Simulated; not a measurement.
# RhGe (P2_13): from the first guess to the electronic structure, part 2 of 2

What volume does RhGe (P2_13) take, and is it a metal or an insulator at this level? The pressure is brought towards zero step by step, and the electronic structure follows.

DFT PBE, scalar-relativistic, plane waves, PAW. Earlier steps stand in the parts before.

## Step 4: A single point with the electronic structure

Contents of input.yaml:

```yaml
crystal:
  lattice:
    - [4.9268960418, 0.0, 0.0]
    - [0.0, 4.9268960418, 0.0]
    - [0.0, 0.0, 4.9268960418]
  atoms:
    - { symbol: Ge, position: [0.1637869131, 0.3362130869, 0.6637869131] }
    - { symbol: Ge, position: [0.3362130869, 0.6637869131, 0.1637869131] }
    - { symbol: Ge, position: [0.6637869131, 0.1637869131, 0.3362130869] }
    - { symbol: Ge, position: [0.8362130869, 0.8362130869, 0.8362130869] }
    - { symbol: Rh, position: [0.8765881339, 0.6234118661, 0.3765881339], spin: 0.05 }
    - { symbol: Rh, position: [0.6234118661, 0.3765881339, 0.8765881339], spin: 0.05 }
    - { symbol: Rh, position: [0.3765881339, 0.8765881339, 0.6234118661], spin: 0.05 }
    - { symbol: Rh, position: [0.1234118661, 0.1234118661, 0.1234118661], spin: 0.05 }
basis:
  ecutwfc: 300
  ecutrho_ratio: 4
kpoints:
  mp_grid: { grid: [4, 4, 4] }
  band_path:
    path:
      - [[0.0, 0.0, 0.0], [0.0, 0.5, 0.0], [0.5, 0.5, 0.0], [0.0, 0.0, 0.0], [0.5, 0.5, 0.5], [0.0, 0.5, 0.0]]
      - [[0.5, 0.5, 0.5], [0.5, 0.5, 0.0], [0.5, 0.0, 0.0]]
    npoints: 14
hamiltonian:
  xc: pbe
scf:
  occupations: { method: gaussian, width: 0.05 }
  lower_state_search: "off"
  n_extra_bands: 34
output:
  forces: true
  stress: true
  eigenvalues: true
  populations: true
  dos: { projected: true, de: 0.02, nscf_kmesh: { grid: [6, 6, 6] } }
  bader: true
magnetization:
  spin_polarized: true
checkpoint:
  read: start.run
  write: ck
  compress: false
  write_wavefunctions: false
  write_every: 100000
```

It reads its starting density from start.run, saved by an earlier run on this cell.

On the command line:

```bash
$ dft run input.yaml --threads 2 --pin off --max-ram 5120MiB --backend cpu --events-out ev --progress --plain --runs-dir out
```

The log of the run:

```text
Warning: basis.ecutwfc = 300 eV is below the records' recommended 420 eV, and the density's cutoff is lower with it unless basis.ecutrho_ratio is high enough to keep the records' density cutoff: compare with a run at a higher cutoff
Warning: basis.ecutrho_ratio = 4 (ecutrho = 1200 eV) is below the records' recommended 1680 eV
Warning: checkpoint.read: spin seed differs: saved 32ac2b430bc4…, current b1a2730d9a03…; the loaded state replaces the seed-built initial guess (but the starting_ns of a DFT+U solve that opens without the state's occupation matrices), so the run may converge into the producing seed's basin, or, where the symmetry group that follows from this deck's starting moments and starting_ns does not hold the saved magnetisation, lose that magnetisation at its first build. Where atoms have moved since the state was saved, this difference can also decide whether moments are moved with them. A self-consistent run of this deck without the state starts from its starting moments and, under a DFT+U term, its starting_ns
Warning: RAYON_NUM_THREADS=2 ignored (pool sized by the plan → 2); use --threads N
scf.n_extra_bands = 34 over 62 filled bands (N_el = 124.0): the run solves 96 bands
Engine: dft, aarch64-unknown-linux-gnu
Pseudopotentials: kind: paw
Pseudopotential: Ge, paw, valence charge 14, recommended cutoff 420 eV (normal), Ge.paw
Pseudopotential: Rh, paw, valence charge 17, recommended cutoff 420 eV (normal), Rh.paw
Functional definition: PBE
  parameter kappa = 0.804
  parameter beta = 0.06672455060314922
  exchange = pbe_x(kappa = kappa, mu = beta*pi^2/3)
  correlation = pbe_c(beta = beta)
Crystal: 8 atoms, lattice volume = 119.597 Å³
Basis set: ecut = 300 eV, 1365 PW (Γ), exchange–correlation on 60×60×60 points (8 copies of the dense FFT grid, shifted against one another)
Bands: 96, of which v1, the nominal top of the filled ones, is band 62 counted from 1 (61 counted from 0)
Symmetry: 12 space group operations
Space group: P213 (ITA 198), of the structure as read, at distance tolerance 4.9e-5 Å
Magnetic group: BNS 198.9 (UNI 1511), of the structure as read, at distance tolerance 4.9e-5 Å
k-points: 11 of 64 (time reversal used)
Non-local potential: Ge, projectors of the file, l = 0: 2, l = 1: 2, l = 2: 3, l = 3: 1
Non-local potential: Rh, projectors of the file, l = 0: 3, l = 1: 2, l = 2: 2, l = 3: 1
PAW form: soft (Blöchl's): semilocal exchange-correlation on the pseudo side does not see the compensation charge
PAW one-centre angular grid: Ge, 590 points (default); XC on 64 Gauss nodes
PAW one-centre angular grid: Rh, 590 points (default); XC on 64 Gauss nodes
Initial density: read from a saved state, or passed on in memory by an earlier SCF of this step, an earlier step, the calling program or the single point that the run made first
Starting moments: Σ|m| = 0.2 μB on 4 of 8 sites; this step starts from the density that it was given
Initial wavefunctions: pseudopotential atomic-orbital guess
Functional: x = pbe(κ = 0.804, μ = 0.2195149727645171), c = pbe(β = 0.06672455060314922)
iter 1 solved again at ethr=4.97e-8 eV; its pass at ethr=3.10e-3 eV (dr2=6.16e-5 eV) is discarded
SCF iter   1: F=—  HF=-42794.300832 eV  |F-HF|=—  |Δ(HF+E_count)|=         —  Δρ=2.03e-7 (↑2.03e-7 ↓1.96e-7)  dr2=1.03e-10  dr2_m=5.47e-14  M=-0.000 μB ∫|m|=0.000 μB  β_m=0.30  ethr=4.97e-8  ⟨swp⟩=6.6  Hψ=13559  notcnv=0  defer=2
eigensolver tolerance schedule: the retry pair's looser diagonalisation over-reported the residual by 596556.05 of it (diagonalisation noise at an unbounded share of the residual, at the tolerance the schedule requests for it); recorded, not acted on — ethr = c·dr2/N_el stays at c = 1.0e-1
preconditioner: auto → Resta (q_TF=auto, 2.745 Å⁻¹)  ε∞=3.0  [insulator: Δε(μ)=0.347 eV  Ē_g=23.084 eV  σ=0.050 eV  W_gap=0.83  n_scr=32 (ndim 8)  ℏωp=32.6 eV  f_vac=0.000  D(μ)=3.98/eV (n_scr^D=26)  ε∞_Penn≈3.0]
spin=Collinear: Resta preconditioning applied to the charge; magnetization (m = ρ↑ − ρ↓) channel mixes plain (no charge-response kernel on spin).
SCF iter   2: F=-42794.300836 eV  HF=-42794.300836 eV  |F-HF|=3.64e-11  |Δ(HF+E_count)|=   4.44e-6  Δρ=8.65e-8 (↑8.64e-8 ↓8.65e-8)  dr2=1.63e-11  dr2_m=7.99e-15  M=-0.000 μB ∫|m|=0.000 μB  ethr=1.00e-12  ⟨swp⟩=7.6  Hψ=8111  notcnv=0
WARN: the starting moments were not kept: the SCF closed with an absolute magnetisation of 7.6e-8 μB, where they sum to 0.2 μB in size (4 sites). That is at most 0.1 of that sum. Measured as dr2_m measures the in/out step, that magnetisation stands 6.0e-16 eV from none, at or under the dr2_threshold of 1.0e-7 eV: it is no larger than a step whose dr2_m would equal this threshold. The system may hold no moment; this SCF shows only that its start led to no more than that. This SCF took its magnetisation from a saved state (the deck's checkpoint.read, a session's seed or a resume), or from the single point or search that the run made first, and not from the starting moments. Where the run's atoms have moved since that state, how it is taken is a key of its own (checkpoint.density_extrapolation: follow_atoms, where typed, takes the whole of its magnetisation to them with its atoms, but for some exceptions; the density_extrapolation keyword of a session's seed is the same key). To be rid of a resumed run's state, run its deck in a fresh run directory. To be rid of the state of a single point that the run made first, give starting moments in the input or, where a deck that gives them still makes one, type scf.lower_state_search: off. To try another start, run it without that state.
SCF 1 converged in 2 iterations: F = -42794.300836 eV  dr2 = 1.63e-11
NSCF: frozen V_eff on 100 k-points
NSCF: frozen V_eff on 24 k-points
SCF converged after 2 iterations
Magnetization: -0.0000 μB (62.0000 up, 62.0000 down)
Absolute magnetization: 0.0000 μB (∫|ρ↑−ρ↓|, with the PAW one-centre terms)
Spin contamination: 0.0000 ħ² per cell (⟨S²⟩ above its minimum at these occupations)
Per-site moments (μB) at R_I (Å): [(3.126821787765393e-10, 1.0109753543633149), (3.1268193100305794e-10, 1.0109753543633149), (3.126819443540755e-10, 1.0109753543633149), (3.126819875160326e-10, 1.0109753543633153), (-1.2601738028100755e-8, 1.0109753543633149), (-1.2601738028385955e-8, 1.0109753543633149), (-1.2601738198295729e-8, 1.0109753543633149), (-1.2601738283340924e-8, 1.0109753543633153)]
Free energy (F): -42794.300836 eV
Harris-Foulkes:  -42794.300836 eV  (|F-HF|=3.64e-11)
Internal energy: -42794.295868 eV  (E = F + TS)
E sigma→0 (E₀):  -42794.298352 eV
Entropy (-TS):   -0.004969 eV (-0.621 meV/atom)
Fermi energy:    17.682181 eV
--- Per-component energies (eV) ---
  E_band       = -776.985346
  E_kinetic    = 2760.961239
  E_local      = -14855.629188  (includes V_loc(G=0)·N_el)
  E_nonlocal   = 3104.581607
  E_hartree    = 5980.950557
  E_xc         = -1195.082919
  E_vxc        = -1380.000815  (∫ρ·V_xc dr)
  E_paw        = -22443.120571  (= ΣΔE_a)
  E_vpaw       = -2368.769301  (= ΣTr[D̂ρ^β])
  E_aug_tail   = -0.029423  (compensation charges beyond the density's cutoff)
  E_ewald      = -16146.927170
  E_smearing   = -0.004969  (= −TS)
  E_closure    = 0.000000  (closes the sum)
  Σ components = -42794.300836   (vs F -42794.300836, Δ=0.00e0)
--- Forces (eV/Å), atoms counted from 1 ---
  atom   1  Ge    -0.00026558     0.00026558    -0.00026558
  atom   2  Ge     0.00026558    -0.00026558    -0.00026558
  atom   3  Ge    -0.00026558    -0.00026558     0.00026558
  atom   4  Ge     0.00026558     0.00026558     0.00026558
  atom   5  Rh    -0.00008932     0.00008932    -0.00008932
  atom   6  Rh     0.00008932    -0.00008932    -0.00008932
  atom   7  Rh    -0.00008932    -0.00008932     0.00008932
  atom   8  Rh     0.00008932     0.00008932     0.00008932
  max |Σ_I F_I| component: 2.24e-16 eV/Å
--- Stress (GPa, compression-positive) ---
        0.028017      -0.000000      -0.000000
       -0.000000       0.028017       0.000000
        0.000000      -0.000000       0.028017
  P = ⅓ Tr σ = 0.0280 GPa (0.280 kbar)
--- Band table (eV; the first three rows and the last of 22) ---
  k-point 0 ↑: bands = ["-60.9313", "-60.9145", "-60.9145", "-60.9145", "-28.8908", "-28.8908", "-28.8908", "-28.8694", "-28.8694", "-28.8694", "-28.8126", "-28.8027", "-28.8027", "-28.7741", "-28.7741", "-28.7741", "-7.5848", "-7.5848", "-7.5848", "-7.5601", "-7.5601", "-7.5601", "-7.5306", "-7.5306", "-7.5306", "-7.5273", "-7.5273", "-7.5059", "-7.5059", "-7.5059", "-7.4985", "-7.4985", "-7.4985", "-7.4835", "-7.4835", "-7.4835", "5.0290", "8.8134", "8.8134", "8.8134", "12.5066", "12.5066", "12.5066", "13.1541", "13.3673", "13.3673", "13.3673", "13.8556", "13.8556", "13.8556", "14.0544", "14.0544", "15.0769", "15.0769", "15.0769", "16.3488", "16.3488", "16.4454", "16.4454", "16.4454", "17.3211", "17.3211", "17.3211", "19.4978", "19.4978", "19.4978", "20.8579", "20.8579", "21.7214", "21.7214", "21.7214", "22.2974", "23.9964", "23.9964", "23.9964", "24.6866", "25.6510", "25.6510", "25.6510", "27.5698", "27.5698", "27.5698", "27.8549", "31.3107", "31.3107", "32.8831", "34.5566", "34.5566", "34.8293", "34.8293", "34.8293", "36.1378", "36.1378", "36.1378", "37.0036", "37.0036"]
  k-point 1 ↑: bands = ["-60.9294", "-60.9190", "-60.9140", "-60.9126", "-28.9047", "-28.8971", "-28.8899", "-28.8795", "-28.8681", "-28.8431", "-28.8218", "-28.8021", "-28.7962", "-28.7806", "-28.7785", "-28.7748", "-7.5882", "-7.5870", "-7.5868", "-7.5690", "-7.5599", "-7.5569", "-7.5398", "-7.5369", "-7.5341", "-7.5266", "-7.5259", "-7.5190", "-7.5122", "-7.5105", "-7.5049", "-7.4980", "-7.4966", "-7.4895", "-7.4819", "-7.4817", "5.4092", "7.7725", "8.9334", "9.3603", "11.6933", "12.7460", "12.8221", "12.9023", "13.0915", "13.3345", "13.7929", "13.8987", "14.0523", "14.0598", "14.2129", "14.2184", "14.8235", "15.1913", "15.3293", "15.7782", "15.9482", "16.1894", "16.4063", "16.8048", "16.9753", "17.1634", "18.4149", "18.9605", "19.2585", "19.5349", "19.7705", "21.0290", "21.5096", "21.7930", "22.1498", "22.9947", "23.1409", "24.0508", "24.4044", "25.0124", "25.2031", "26.1235", "26.8038", "27.4154", "28.1934", "29.0840", "29.4579", "30.4656", "31.8602", "32.3424", "32.5544", "33.2261", "33.3996", "34.1701", "34.2159", "35.0627", "35.6092", "36.3961", "36.4028", "36.8328"]
  k-point 2 ↑: bands = ["-60.9246", "-60.9246", "-60.9129", "-60.9129", "-28.9050", "-28.9050", "-28.8919", "-28.8919", "-28.8436", "-28.8436", "-28.8139", "-28.8139", "-28.7844", "-28.7844", "-28.7828", "-28.7828", "-7.5894", "-7.5894", "-7.5809", "-7.5809", "-7.5511", "-7.5511", "-7.5470", "-7.5470", "-7.5343", "-7.5343", "-7.5203", "-7.5203", "-7.5180", "-7.5180", "-7.4996", "-7.4996", "-7.4955", "-7.4955", "-7.4784", "-7.4784", "6.4482", "6.4482", "9.2448", "9.2448", "11.9345", "11.9345", "13.0083", "13.0083", "13.3159", "13.3159", "13.9934", "13.9934", "14.1241", "14.1241", "14.4857", "14.4857", "14.7935", "14.7935", "15.2629", "15.2629", "15.9714", "15.9714", "16.6594", "16.6594", "16.8805", "16.8805", "18.6724", "18.6724", "19.0013", "19.0013", "21.0606", "21.0606", "21.6468", "21.6468", "22.3243", "22.3243", "23.7879", "23.7879", "24.2769", "24.2769", "26.1983", "26.1983", "28.1340", "28.1340", "28.7791", "28.7791", "30.1742", "30.1742", "32.2225", "32.2225", "33.0892", "33.0892", "33.6980", "33.6980", "34.3618", "34.3618", "34.5875", "34.5875", "35.9579", "35.9579"]
  k-point 10 ↓: bands = ["-60.9186", "-60.9186", "-60.9186", "-60.9186", "-28.8974", "-28.8974", "-28.8974", "-28.8974", "-28.8324", "-28.8324", "-28.8324", "-28.8324", "-28.7752", "-28.7752", "-28.7752", "-28.7752", "-7.5712", "-7.5712", "-7.5712", "-7.5712", "-7.5612", "-7.5612", "-7.5612", "-7.5612", "-7.5184", "-7.5184", "-7.5184", "-7.5184", "-7.5025", "-7.5025", "-7.5025", "-7.5025", "-7.4866", "-7.4866", "-7.4866", "-7.4866", "8.0556", "8.0556", "8.0556", "8.0556", "11.6309", "11.6309", "11.6309", "11.6309", "13.7824", "13.7824", "13.7824", "13.7824", "13.8828", "13.8828", "13.8828", "13.8828", "15.6324", "15.6324", "15.6324", "15.6324", "15.9888", "15.9888", "15.9888", "15.9888", "17.2272", "17.2272", "17.2272", "17.2272", "20.9964", "20.9964", "20.9964", "20.9964", "22.4626", "22.4626", "22.4626", "22.4626", "25.8292", "25.8292", "25.8292", "25.8292", "27.8316", "27.8316", "27.8316", "27.8316", "28.7722", "28.7722", "28.7722", "28.7722", "29.4958", "29.4958", "29.4958", "29.4958", "34.1799", "34.1799", "34.1799", "34.1799", "35.2501", "35.2501", "35.2501", "35.2501"]
--- Löwdin populations: 8 sites ---
  site symbol       q [e]    m [muB]
     0     Ge     14.0367     0.0000
     1     Ge     14.0367     0.0000
     2     Ge     14.0367     0.0000
     3     Ge     14.0367     0.0000
     4     Rh     16.8501    -0.0000
     5     Rh     16.8501    -0.0000
     6     Rh     16.8501    -0.0000
     7     Rh     16.8501    -0.0000
  spilling = 0.003654 (of n_electrons = 124.000000)
--- Bader charges: 8 sites ---
  site symbol  charge [e]  shift [e]    m [muB]
     0     Ge      0.4094     0.0011     0.0000
     1     Ge      0.4095     0.0011     0.0000
     2     Ge      0.4094     0.0011     0.0000
     3     Ge      0.4094     0.0011     0.0000
     4     Rh     -0.4094     0.0011     0.0000
     5     Rh     -0.4094     0.0011     0.0000
     6     Rh     -0.4094     0.0011     0.0000
     7     Rh     -0.4094     0.0011     0.0000
  estimated error of the sums over rays = 6.9e-4 e
```

It took 2.5 min on 2 threads of Arm Neoverse V1, shared host; peak memory 0.88 GiB.

In short: volume 14.950 Å³/atom, pressure 0.03 GPa, metallic, no moment left.

From the band file, the three levels under and over the Fermi level at the path's corners (eV, zero at the Fermi level):

| point | filled | empty |
| --- | --- | --- |
| Γ ↑ | -0.36 -0.36 -0.36 | 1.82 1.82 1.82 |
| X ↑ | -1.02 -0.80 -0.80 | 0.99 0.99 1.32 |
| M ↑ | -2.11 -1.62 -1.62 | 0.04 0.04 0.15 |
| R ↑ | -0.46 -0.46 -0.46 | 3.31 3.31 3.31 |
| X1 ↑ | -1.02 -0.80 -0.80 | 0.99 0.99 1.32 |
| Γ ↓ | -0.36 -0.36 -0.36 | 1.82 1.82 1.82 |
| X ↓ | -1.02 -0.80 -0.80 | 0.99 0.99 1.32 |
| M ↓ | -2.11 -1.62 -1.62 | 0.04 0.04 0.15 |
| R ↓ | -0.46 -0.46 -0.46 | 3.31 3.31 3.31 |
| X1 ↓ | -1.02 -0.80 -0.80 | 0.99 0.99 1.32 |

Bands that cross the Fermi level on the path (counted from 0), with the number of crossings: 60 ↑: 4, 61 ↑: 4, 62 ↑: 6, 63 ↑: 3, 60 ↓: 4, 61 ↓: 4, 62 ↓: 6, 63 ↓: 3.

States per cell in windows of 1 eV (zero at the Fermi level), total and by projection:

| from | to | up | down | Rh 4d | Ge 4p |
| --- | --- | --- | --- | --- | --- |
| -7 | -6 | 0.26 | 0.26 | 0.13 | 0.30 |
| -6 | -5 | 1.81 | 1.81 | 1.45 | 1.74 |
| -5 | -4 | 3.72 | 3.72 | 4.40 | 2.56 |
| -4 | -3 | 5.08 | 5.08 | 8.02 | 1.73 |
| -3 | -2 | 4.58 | 4.58 | 7.25 | 1.47 |
| -2 | -1 | 4.12 | 4.12 | 7.32 | 0.62 |
| -1 | 0 | 2.43 | 2.43 | 3.89 | 0.68 |
| 0 | 1 | 1.33 | 1.33 | 1.53 | 0.64 |
| 1 | 2 | 1.76 | 1.76 | 1.52 | 1.33 |
| 2 | 3 | 1.67 | 1.67 | 1.01 | 1.57 |
| 3 | 4 | 1.79 | 1.79 | 0.73 | 1.99 |
| 4 | 5 | 2.08 | 2.08 | 0.60 | 2.53 |
| 5 | 6 | 1.56 | 1.56 | 0.36 | 1.87 |

Below -7 eV the file holds 4.8 more states, down to its end at -10 eV.

## Step 5: Outcome

What follows sums up all 2 parts. Changes of volume or cell count from the first structure of part 1.

| quantity | value |
| --- | --- |
| space group | P2_13 (No. 198) |
| conventional cell | a = 4.927 Å, b = 4.927 Å, c = 4.927 Å, α = 90.00°, β = 90.00°, γ = 90.00° |
| volume | 14.950 Å³/atom |
| pressure | 0.03 GPa |
| gap | none (metal) |
| states at the Fermi level | about 3.7 (mean within 0.5 eV; 0.5 at the level itself) per eV per cell |
| Bader charges | Ge +0.41; Rh -0.41 e |

In words: Over the one relaxation shown the cell moved from 14.78 to 14.95 Å³/atom, a change of +1.1 %, where the pressure is zero within 0.03 GPa. Bands cross the Fermi level, so it is a metal at this level; the largest share of the states at the Fermi level is Rh 4d (73 % of the projected weight). The Bader partition leaves Ge most positive, at +0.41 e. Against the measured lattice constant a of RhGe, 4.85954 Å (300 K; powder; “Superconductivity and Magnetism in Noncentrosymmetric RhGe”, 2015, arxiv:1509.08249), the calculated 4.927 Å is off by +1.4 %. The calculation is for 0 K without zero-point motion. A run loses the moments it was seeded with; other starts can end magnetic.

These runs use a low cutoff (300 eV) and a coarse mesh on purpose, to show what cheap settings give: their numbers aren't properties of the material.
